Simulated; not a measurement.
**CaMn2As2 (P-3m1): from the first guess to the electronic structure**

Aim: bring CaMn2As2 (P-3m1) to zero pressure, then compute its bands, density of states and charges.

Method: DFT PBE, scalar-relativistic, plane waves, PAW.

Spin polarisation is switched off on purpose; where the compound carries moments, volume, stiffness and gap are then not the real material's.

**What was measured.**

Q: What is the crystal structure?
A: It is the trigonal $\mathrm{CaAl_2Si_2}$ type, space group $P\bar{3}m1$. Rietveld refinement of powder X-ray data from crushed Sn-flux crystals at room temperature gives $a = 4.2376(1)$ Å and $c = 7.0331(2)$ Å in the hexagonal setting, with a shortest Mn–Mn distance of $3.0112(2)$ Å [1].

Q: Where does it order magnetically?
A: The heat capacity of single crystals has a sharp anomaly at $62(3)$ K, taken as the Néel temperature [1]. $^{75}$As NMR on Sn-flux crystals also detects the transition at 62 K [2].

Q: What is the ordered state?
A: The compound is an antiferromagnetic insulator [1]. Broad, complex NMR spectra show a distribution of internal fields at the As site, and analysis of their shape gives a two-dimensional incommensurate state with Mn moments in the $ab$ plane [2]. A collinear calculation in a small commensurate cell therefore only approximates this ground state.

Q: What is the electric-field gradient at As?
A: In the paramagnetic state the quadrupole frequency, $\nu_Q = e^2QV_{zz}/2h$, falls from 1.70 MHz at 275 K to 0.70 MHz at 66 K; the spectra are well reproduced with $\eta = 0$ and the principal axis along $c$ [2]. With so large a change, the 275 K value is a poor target for a static calculation.

Q: What is the Debye temperature?
A: The low-temperature $T^3$ heat capacity of a single crystal gives $297(3)$ K, though antiferromagnetic spin waves could contribute to that term if their spectrum has no anisotropy gap [1]. The lattice value would then be higher.

Sources

[1] "Antiferromagnetism in trigonal SrMn2As2 and CaMn2As2 single crystals" (2016, arXiv:1605.02052)
[2] "Incommensurate and commensurate antiferromagnetic states in CaMn2As2 and SrMn2As2 revealed by 75As NMR" (2021, arXiv:2112.00836)

Compared below:

“Antiferromagnetism in trigonal SrMn2As2 and CaMn2As2 single crystals”, 2016, arxiv:1605.02052 reports, for a powder of CaMn2As2 at 300 K: lattice constant a 4.2376 ± 0.0001 Å; lattice constant c 7.0331 ± 0.0002 Å.

How close the calculation comes is told below.

**1. Starting point**

It takes space group P-3m1 (No. 164, trigonal). Conventional cell: a = 4.238 Å, b = 4.238 Å, c = 7.033 Å, α = 90.00°, β = 90.00°, γ = 120.00°. Around Ca (site symmetry -3m) lie 6 As at 3.15 Å. Mn (site symmetry 3m) is surrounded by 4 As at 2.35 to 2.55 Å. As (site symmetry 3m) has 4 Mn at 2.35 to 2.55 Å and 3 Ca at 3.15 Å as nearest neighbours.

Structure file:

```cif
data_structure
_symmetry_space_group_name_H-M 'P-3m1'
_symmetry_Int_Tables_number 164
_cell_length_a 4.2376
_cell_length_b 4.2376
_cell_length_c 7.0331
_cell_angle_alpha 90.000
_cell_angle_beta 90.000
_cell_angle_gamma 120.000
_cell_volume 109.37
loop_
_atom_site_label
_atom_site_type_symbol
_atom_site_symmetry_multiplicity
_atom_site_Wyckoff_symbol
_atom_site_fract_x
_atom_site_fract_y
_atom_site_fract_z
_atom_site_occupancy
Ca1 Ca 1 a 0.00000 0.00000 0.00000 1
Mn1 Mn 2 d 0.33333 0.66667 0.61665 1
As1 As 2 d 0.66667 0.33333 0.71801 1
```

**2. Relaxing cell and atoms**

The input, input.yaml:

```yaml
crystal:
  lattice:
    - [4.2376, 0.0, 0.0]
    - [-2.1188, 3.66986925, 0.0]
    - [0.0, 0.0, 7.0331]
  atoms:
    - { symbol: Ca, position: [0.0, 0.0, 0.0] }
    - { symbol: Mn, position: [0.33333333, 0.66666667, 0.61665] }
    - { symbol: Mn, position: [0.66666667, 0.33333333, 0.38335] }
    - { symbol: As, position: [0.66666667, 0.33333333, 0.718005] }
    - { symbol: As, position: [0.33333333, 0.66666667, 0.281995] }
basis:
  ecutwfc: 420
  ecutrho_ratio: 4
kpoints:
  mp_grid: { grid: [12, 12, 6] }
hamiltonian:
  xc: pbe
scf:
  occupations: { method: gaussian, width: 0.05 }
output:
  forces: true
  stress: true
  eigenvalues: true
relax:
  f_tol: 0.01
  max_steps: 60
  cell: { stress_tol: 0.04 }
```

Run with:

```
$ dft run input.yaml --threads 1 --pin off --max-ram 2560MiB --backend cpu --events-out ev --progress --plain --runs-dir out
```

Standard output:

```text
Warning: RAYON_NUM_THREADS=1 ignored (pool sized by the plan → 1); use --threads N
Engine: dft, x86_64-unknown-linux-gnu
Pseudopotentials: kind: paw
Pseudopotential: Ca, paw, valence charge 10, recommended cutoff 420 eV (normal), Ca.paw
Pseudopotential: Mn, paw, valence charge 15, recommended cutoff 420 eV (normal), Mn.paw
Pseudopotential: As, paw, valence charge 15, recommended cutoff 420 eV (normal), As.paw
Functional definition: PBE
  parameter kappa = 0.804
  parameter beta = 0.06672455060314922
  exchange = pbe_x(kappa = kappa, mu = beta*pi^2/3)
  correlation = pbe_c(beta = beta)
Crystal: 5 atoms, lattice volume = 109.375 Å³
Basis set: ecut = 420 eV, 2105 PW (Γ), exchange–correlation on 60×60×96 points (8 copies of the dense FFT grid, shifted against one another)
Bands: 42, of which v1, the nominal top of the filled ones, is band 35 counted from 1 (34 counted from 0)
Symmetry: 12 space group operations
Space group: P-3m1 (ITA 164), of the structure as read, at distance tolerance 4.8e-5 Å
k-points: 100 of 864
Non-local potential: Ca, projectors of the file, l = 0: 3, l = 1: 2, l = 2: 2
Non-local potential: Mn, projectors of the file, l = 0: 3, l = 1: 2, l = 2: 3, l = 3: 1
Non-local potential: As, projectors of the file, l = 0: 2, l = 1: 2, l = 2: 3, l = 3: 1
PAW form: soft (Blöchl's): semilocal exchange-correlation on the pseudo side does not see the compensation charge
PAW one-centre angular grid: Ca, 110 points (default); XC on 64 Gauss nodes
PAW one-centre angular grid: Mn, 590 points (default); XC on 64 Gauss nodes
PAW one-centre angular grid: As, 590 points (default); XC on 64 Gauss nodes
Initial density: superposition of atomic densities (neutral atoms: chi_scale 0, normalization atom), corrected by the library's trained network
Initial wavefunctions: pseudopotential atomic-orbital guess
Functional: x = pbe(κ = 0.804, μ = 0.2195149727645171), c = pbe(β = 0.06672455060314922)
SCF iter   1: F=—  HF=-19327.460240 eV  |F-HF|=—  |Δ(HF+E_count)|=         —  Δρ=4.09e-3  dr2=1.39e-2  ethr=1.77e-3  ⟨swp⟩=7.8  Hψ=17104  notcnv=0
preconditioner: auto → Kerker (q_TF=auto, 2.533 Å⁻¹)  [metal: Δε(μ)=0.006 eV  Ē_g=4.837 eV  σ=0.050 eV  W_gap=0.06  n_scr=34 (ndim 8)  ℏωp=18.1 eV  f_vac=0.010  D(μ)=10.52/eV (n_scr^D=134)]
SCF iter   2: F=—  HF=-19327.459561 eV  |F-HF|=—  |Δ(HF+E_count)|=   6.79e-4  Δρ=2.40e-3  dr2=5.75e-3  ethr=1.98e-5  ⟨swp⟩=2.0  Hψ=6718  notcnv=0  defer=10
SCF iter   3: F=—  HF=-19327.459036 eV  |F-HF|=—  |Δ(HF+E_count)|=   5.25e-4  Δρ=7.61e-4  dr2=1.69e-3  ethr=8.21e-6  ⟨swp⟩=2.0  Hψ=5591  notcnv=0  defer=10
SCF iter   4: F=—  HF=-19327.458872 eV  |F-HF|=—  |Δ(HF+E_count)|=   1.64e-4  Δρ=4.13e-4  dr2=7.30e-4  ethr=2.41e-6  ⟨swp⟩=1.0  Hψ=4036  notcnv=0  defer=10
SCF iter   5: F=—  HF=-19327.458775 eV  |F-HF|=—  |Δ(HF+E_count)|=   9.71e-5  Δρ=1.69e-4  dr2=7.35e-5  ethr=1.04e-6  ⟨swp⟩=2.0  Hψ=4884  notcnv=0  defer=10
SCF iter   6: F=—  HF=-19327.458742 eV  |F-HF|=—  |Δ(HF+E_count)|=   3.29e-5  Δρ=5.59e-5  dr2=4.49e-6  ethr=1.05e-7  ⟨swp⟩=2.0  Hψ=6506  notcnv=0  defer=10
SCF iter   7: F=—  HF=-19327.458743 eV  |F-HF|=—  |Δ(HF+E_count)|=   5.89e-7  Δρ=4.08e-5  dr2=2.11e-6  ethr=6.42e-9  ⟨swp⟩=2.0  Hψ=6393  notcnv=0  defer=10
SCF iter   8: F=—  HF=-19327.458743 eV  |F-HF|=—  |Δ(HF+E_count)|=   8.69e-7  Δρ=1.08e-5  dr2=2.58e-7  ethr=3.01e-9  ⟨swp⟩=2.0  Hψ=6617  notcnv=0  defer=10
SCF iter   9: F=-19327.458744 eV  HF=-19327.458744 eV  |F-HF|=1.74e-9  |Δ(HF+E_count)|=   1.11e-7  Δρ=4.91e-6  dr2=1.78e-8  ethr=1.43e-10  ⟨swp⟩=8.7  Hψ=17538  notcnv=0
SCF 1 converged in 9 iterations: F = -19327.458744 eV  dr2 = 1.78e-8
relax step   1: F+E_penalty+E_count = -19327.45874351 eV  Δ(F+E_penalty+E_count) = +0.000e0 eV  max|allowed force component| = 5.793e-1 eV/Å  Δτ_max = 0.0000 Å  P = -12.538 GPa  Ω = 109.375 Å³  (9 SCF iters, dr2 threshold 1.00e-7 eV, accepted)
[... from here on, the SCF cycles and remarks between the steps are left out ...]
relax step   2: F+E_penalty+E_count = -19328.26942476 eV  Δ(F+E_penalty+E_count) = -8.107e-1 eV  max|allowed force component| = 2.106e-1 eV/Å  Δτ_max = 0.0373 Å  P = -5.832 GPa  Ω = 97.176 Å³  energy of the carried Pulay correction = +1.481e-3 eV  (8 SCF iters, dr2 threshold 5.00e-7 eV, accepted)
relax step   3: F+E_penalty+E_count = -19328.40754224 eV  Δ(F+E_penalty+E_count) = -1.381e-1 eV  max|allowed force component| = 3.226e-1 eV/Å  Δτ_max = 0.0526 Å  P = +3.386 GPa  Ω = 88.249 Å³  energy of the carried Pulay correction = +2.681e-3 eV  (8 SCF iters, dr2 threshold 5.00e-7 eV, accepted)
relax step   4: F+E_penalty+E_count = -19328.44107090 eV  Δ(F+E_penalty+E_count) = -3.353e-2 eV  max|allowed force component| = 1.854e-1 eV/Å  Δτ_max = 0.0095 Å  P = -0.152 GPa  Ω = 90.927 Å³  energy of the carried Pulay correction = +2.310e-3 eV  (7 SCF iters, dr2 threshold 5.00e-7 eV, accepted)
relax step   5: F+E_penalty+E_count = -19328.44736201 eV  Δ(F+E_penalty+E_count) = -6.291e-3 eV  max|allowed force component| = 1.650e-1 eV/Å  Δτ_max = 0.0181 Å  P = -0.135 GPa  Ω = 90.897 Å³  energy of the carried Pulay correction = +2.314e-3 eV  (7 SCF iters, dr2 threshold 5.00e-7 eV, accepted)
relax step   6: F+E_penalty+E_count = -19328.43187162 eV  Δ(F+E_penalty+E_count) = +1.549e-2 eV  max|allowed force component| = 6.889e-1 eV/Å  Δτ_max = 0.1412 Å  P = +0.570 GPa  Ω = 90.557 Å³  energy of the carried Pulay correction = +2.361e-3 eV  (9 SCF iters, dr2 threshold 5.00e-7 eV, rejected (line search))
relax step   7: F+E_penalty+E_count = -19328.45722452 eV  Δ(F+E_penalty+E_count) = -9.863e-3 eV  max|allowed force component| = 1.595e-1 eV/Å  Δτ_max = 0.0361 Å  P = -0.155 GPa  Ω = 90.820 Å³  energy of the carried Pulay correction = +2.324e-3 eV  (14 SCF iters, accepted)
relax step   8: F+E_penalty+E_count = -19328.44347479 eV  Δ(F+E_penalty+E_count) = +1.375e-2 eV  max|allowed force component| = 5.319e-1 eV/Å  Δτ_max = 0.0969 Å  P = +0.508 GPa  Ω = 90.512 Å³  energy of the carried Pulay correction = +2.367e-3 eV  (8 SCF iters, dr2 threshold 5.00e-7 eV, rejected (line search))
relax step   9: F+E_penalty+E_count = -19328.46416253 eV  Δ(F+E_penalty+E_count) = -6.938e-3 eV  max|allowed force component| = 2.243e-2 eV/Å  Δτ_max = 0.0427 Å  P = +0.017 GPa  Ω = 90.689 Å³  energy of the carried Pulay correction = +2.342e-3 eV  (12 SCF iters, accepted)
relax step  10: F+E_penalty+E_count = -19328.46416932 eV  Δ(F+E_penalty+E_count) = -6.788e-6 eV  max|allowed force component| = 2.075e-2 eV/Å  Δτ_max = 0.0003 Å  P = -0.009 GPa  Ω = 90.716 Å³  energy of the carried Pulay correction = +2.339e-3 eV  (6 SCF iters, dr2 threshold 3.14e-8 eV, accepted)
relax step  11: F+E_penalty+E_count = -19328.46425210 eV  Δ(F+E_penalty+E_count) = -8.278e-5 eV  max|allowed force component| = 1.278e-3 eV/Å  Δτ_max = 0.0039 Å  P = +0.002 GPa  Ω = 90.698 Å³  energy of the carried Pulay correction = +2.341e-3 eV  (6 SCF iters, dr2 threshold 2.69e-8 eV, accepted)
relax step  12: F+E_penalty+E_count = -19328.46205750 eV  Δ(F+E_penalty+E_count) = +2.195e-3 eV  max|allowed force component| = 9.505e-4 eV/Å  Δτ_max = 0.0000 Å  P = -0.000 GPa  Ω = 90.698 Å³  stress off target by 1.33e-2 GPa  SCF on the basis re-selected at this cell (its energy is not comparable with the rows above)  (8 SCF iters)
basis re-selected at this cell: Δ(F+E_penalty+E_count) = +2.195e-3 eV, ΔP = -0.002 GPa vs the last step (what re-selecting the basis moved, of the pressure what is left beyond the Pulay correction that the steps carried, after the strain that the cell walked since its last selection, with what the two solves' SCF thresholds leave and, on support functions, any second-order correction that the steps lacked; it is no measure of the basis error at this ecutwfc). The dense FFT grid was sized anew with the basis: this SCF ran on 27×27×48 points, the steps before it on 30×30×48, so part of this shift can come from that change (see relax.cell in the input reference). This SCF's stress stands 1.33e-2 GPa from its target on what of the cell is left free (relax.cell.stress_tol is 4.00e-2 GPa) and its largest allowed force component is 9.51e-4 eV/Å (relax.f_tol is 1.00e-2 eV/Å): within both
SCF converged after 8 iterations
Free energy (F): -19328.462057 eV
Harris-Foulkes:  -19328.462057 eV  (|F-HF|=1.46e-11)
Internal energy: -19328.456762 eV  (E = F + TS)
E sigma→0 (E₀):  -19328.459410 eV
Entropy (-TS):   -0.005295 eV (-1.059 meV/atom)
Fermi energy:    12.232953 eV
--- Per-component energies (eV) ---
  E_band       = -1053.578255
  E_kinetic    = 1106.041711
  E_local      = -9636.028667  (includes V_loc(G=0)·N_el)
  E_nonlocal   = -795.404886
  E_hartree    = 4549.103862
  E_xc         = -526.841907
  E_vxc        = -626.082823  (∫ρ·V_xc dr)
  E_paw        = -7129.645387  (= ΣΔE_a)
  E_vpaw       = -200.311365  (= ΣTr[D̂ρ^β])
  E_aug_tail   = -0.000007  (compensation charges beyond the density's cutoff)
  E_ewald      = -6895.681481
  E_smearing   = -0.005295  (= −TS)
  E_closure    = 0.000000  (closes the sum)
  Σ components = -19328.462057   (vs F -19328.462057, Δ=0.00e0)
--- Forces (eV/Å), atoms counted from 1 ---
  atom   1  Ca     0.00000000    -0.00000000     0.00000000
  atom   2  Mn    -0.00000000     0.00000000    -0.00095052
  atom   3  Mn     0.00000000    -0.00000000     0.00095052
  atom   4  As    -0.00000000    -0.00000000    -0.00056935
  atom   5  As    -0.00000000     0.00000000     0.00056935
  max |Σ_I F_I| component: 2.66e-17 eV/Å
--- Stress (GPa, compression-positive) ---
        0.006023       0.000000      -0.000000
        0.000000       0.006023      -0.000000
       -0.000000      -0.000000      -0.013346
  P = ⅓ Tr σ = -0.0004 GPa (-0.004 kbar)
--- Band table (eV; the first three rows and the last of 100) ---
  k-point 0: bands = ["-66.8320", "-66.7761", "-35.6974", "-35.6974", "-35.5597", "-35.5514", "-35.5514", "-35.4867", "-28.7444", "-23.1479", "-23.1462", "-23.1462", "-23.1449", "-23.1449", "-23.1441", "-23.1297", "-23.1297", "-23.1292", "-23.1292", "-9.8348", "-9.7446", "-9.7446", "-0.1605", "0.9535", "6.8425", "8.6237", "9.0203", "9.0203", "9.4763", "9.4763", "11.1441", "11.1441", "11.9452", "12.3799", "12.3799", "13.6717", "13.6717", "13.8651", "14.4004", "14.9902", "14.9902", "15.6069"]
[... 3 lines left out ...]
--- Relaxed structure (11 steps of the walk, 9 accepted, 1 SCFs on fresh bases) ---
  F+E_penalty+E_count = -19328.46205750 eV   max|allowed force component| = 9.505e-4 eV/Å   (the final SCF, on the basis selected at the relaxed cell)
  cell:  # Å, volume = 90.6977 Å³
    - [3.840272949510587, -6.022731461327842e-33, -4.566375266356606e-17]
    - [-1.9201364747552936, 3.3257739317423636, 2.2831876331783023e-17]
    - [-7.578764841071572e-17, -1.2651199582312228e-32, 7.101360736268796]
  atoms:
    - { symbol: Ca, position: [-1.2338066367169194e-34, 8.046860473191152e-35, -2.466513309887257e-19] }
    - { symbol: Mn, position: [0.3333333333333333, 0.6666666666666666, 0.5890849242001313] }
    - { symbol: Mn, position: [0.6666666666666666, 0.3333333333333333, 0.4109150757998687] }
    - { symbol: As, position: [0.6666666666666666, 0.3333333333333333, 0.7306200840772435] }
    - { symbol: As, position: [0.3333333333333333, 0.6666666666666666, 0.2693799159227565] }
```

Run time: 3.8 min. Hardware: 1 thread of Intel Xeon Platinum 8488C (Sapphire Rapids), shared host; peak memory 0.68 GiB.

Relaxation path:

```csv
step,energy from step 1 (meV/atom),largest force component (eV/Å),pressure (GPa),volume (Å³/atom)
1,0.0,0.579,-12.54,21.875
2,-162.1,0.211,-5.83,19.435
3,-189.8,0.323,3.39,17.650
4,-196.5,0.185,-0.15,18.185
5,-197.7,0.165,-0.13,18.179
6,-194.6,0.689,0.57,18.111
7,-199.7,0.160,-0.15,18.164
8,-196.9,0.532,0.51,18.102
9,-201.1,0.022,0.02,18.138
10,-201.1,0.021,-0.01,18.143
11,-201.1,0.001,0.00,18.140
12,-200.7,0.001,0.00,18.140
```

Step 1 is the start. Steps 6, 8 were tried and not accepted. Step 12 repeats the geometry before it on a plane-wave basis chosen anew for the final cell, which shifts the energy by +0.4 meV/atom.

Read off: volume 18.140 Å³/atom, pressure 0.00 GPa, a metal on this mesh.

**3. Relaxing cell and atoms once more, on the mesh of the new cell**

The input, input.yaml:

```yaml
crystal:
  lattice:
    - [3.8402729495, 0.0, 0.0]
    - [-1.9201364748, 3.3257739317, 0.0]
    - [0.0, 0.0, 7.1013607363]
  atoms:
    - { symbol: Ca, position: [0.0, 0.0, 0.0] }
    - { symbol: Mn, position: [0.3333333333, 0.6666666667, 0.5890849242] }
    - { symbol: Mn, position: [0.6666666667, 0.3333333333, 0.4109150758] }
    - { symbol: As, position: [0.6666666667, 0.3333333333, 0.7306200841] }
    - { symbol: As, position: [0.3333333333, 0.6666666667, 0.2693799159] }
basis:
  ecutwfc: 420
  ecutrho_ratio: 4
kpoints:
  mp_grid: { grid: [12, 12, 6] }
hamiltonian:
  xc: pbe
scf:
  occupations: { method: gaussian, width: 0.05 }
output:
  forces: true
  stress: true
  eigenvalues: true
relax:
  f_tol: 0.01
  max_steps: 30
  cell: { stress_tol: 0.04 }
```

Run with:

```
$ dft run input.yaml --threads 1 --pin off --max-ram 2560MiB --backend cpu --events-out ev --progress --plain --runs-dir out
```

Standard output, cut to the lines that bear on the results:

```text
Warning: RAYON_NUM_THREADS=1 ignored (pool sized by the plan → 1); use --threads N
[...]
Pseudopotentials: kind: paw
Pseudopotential: Ca, paw, valence charge 10, recommended cutoff 420 eV (normal), Ca.paw
Pseudopotential: Mn, paw, valence charge 15, recommended cutoff 420 eV (normal), Mn.paw
Pseudopotential: As, paw, valence charge 15, recommended cutoff 420 eV (normal), As.paw
Functional definition: PBE
[...]
Crystal: 5 atoms, lattice volume = 90.698 Å³
Basis set: ecut = 420 eV, 1787 PW (Γ), exchange–correlation on 54×54×96 points (8 copies of the dense FFT grid, shifted against one another)
Bands: 42, of which v1, the nominal top of the filled ones, is band 35 counted from 1 (34 counted from 0)
Symmetry: 12 space group operations
Space group: P-3m1 (ITA 164), of the structure as read, at distance tolerance 4.5e-5 Å
k-points: 100 of 864
[...]
--- Stress (GPa, compression-positive) ---
        0.006023      -0.000000      -0.000000
       -0.000000       0.006023      -0.000000
       -0.000000      -0.000000      -0.013340
  P = ⅓ Tr σ = -0.0004 GPa (-0.004 kbar)
--- Band table (eV; the first three rows and the last of 100) ---
[...]
--- Relaxed structure (1 steps of the walk, 1 accepted, 1 SCFs on fresh bases) ---
  F+E_penalty+E_count = -19328.46205750 eV   max|allowed force component| = 9.478e-4 eV/Å   (the final SCF, on the basis selected at the relaxed cell)
  cell:  # Å, volume = 90.6977 Å³
    - [3.8402729494808354, 2.8867493723192516e-11, 0.0]
    - [-1.9201364747654177, 3.3257739317021637, 0.0]
    - [0.0, 0.0, 7.1013607363]
  atoms:
    - { symbol: Ca, position: [0.0, 0.0, 0.0] }
    - { symbol: Mn, position: [0.3333333333333333, 0.6666666666666666, 0.5890849242] }
    - { symbol: Mn, position: [0.6666666666666667, 0.3333333333333333, 0.4109150758] }
    - { symbol: As, position: [0.6666666666666667, 0.3333333333333333, 0.7306200841] }
    - { symbol: As, position: [0.3333333333333333, 0.6666666666666666, 0.2693799159] }
```

Run time: 30 s. Hardware: 1 thread of Intel Xeon Platinum 8488C (Sapphire Rapids), shared host; peak memory 0.62 GiB.

Relaxation path:

```csv
step,energy from step 1 (meV/atom),largest force component (eV/Å),pressure (GPa),volume (Å³/atom)
1,0.0,0.001,0.00,18.140
2,0.0,0.001,0.00,18.140
```

Step 1 is the start. Step 2 repeats the geometry before it on a plane-wave basis chosen anew for the final cell, which leaves the energy as it was.

This gives: volume 18.140 Å³/atom, pressure 0.00 GPa, no gap.

**4. The cell, before and after**

How the cell compares, before and after:

| cell as typed | before | after | change |
| --- | --- | --- | --- |
| a (Å) | 4.238 | 3.840 | -9.4 % |
| b (Å) | 4.238 | 3.840 | -9.4 % |
| c (Å) | 7.033 | 7.101 | +1.0 % |
| volume (Å³/atom) | 21.875 | 18.140 | -17.1 % |
| shortest distance (Å) | 2.354 | 2.270 | -3.5 % |
| space group | P-3m1 | P-3m1 | same |

(Continued in part 2 of 2.)
